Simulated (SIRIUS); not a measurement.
BIr, 2 atoms in the cell. The typed cell holds 2 atoms: a = 3.047 Å, b = 2.996 Å, c = 2.723 Å, α = 88.45°, β = 91.06°, γ = 119.35°. The cell comes from a database or a generator and needn't be the stable form of this composition.

- Program: SIRIUS 7.10.0
- Task: single point
- Functional: PBE
- Potentials or basis: SSSP 1.3.0 PBE efficiency
- Cutoff: 828 eV
- Density cutoff: 6645 eV
- k mesh: 5 × 5 × 5
- Occupations: fermi-dirac, width 0.05 eV
- Spin: no spin polarisation
- Libxc names: ["XC_GGA_X_PBE", "XC_GGA_C_PBE"]
- Energy tol: 1e-08 Ha
- Density tol: 1e-06
- Mixer: anderson
- Mixing beta: 0.7
- Max scf: 100

Potentials or basis: SSSP 1.3.0 PBE efficiency.

Launch:

```bash
$ upf_to_json b_pbe_v1.4.uspp.F.UPF
$ upf_to_json Ir_pbe_v1.2.uspp.F.UPF
$ OMP_NUM_THREADS=1 sirius.scf --input=sirius.json --output=out.json --task=0
```

Hardware: 1 thread of Arm Neoverse V2 (shared host).

Problem. Estimate the wall time of this run.

Solution. Run time: 24 s on 1 thread of Arm Neoverse V2, on a shared host, peak memory 0.41 GiB. Counts: scf iterations 12, k points 63, plane waves 1181, bands 16.
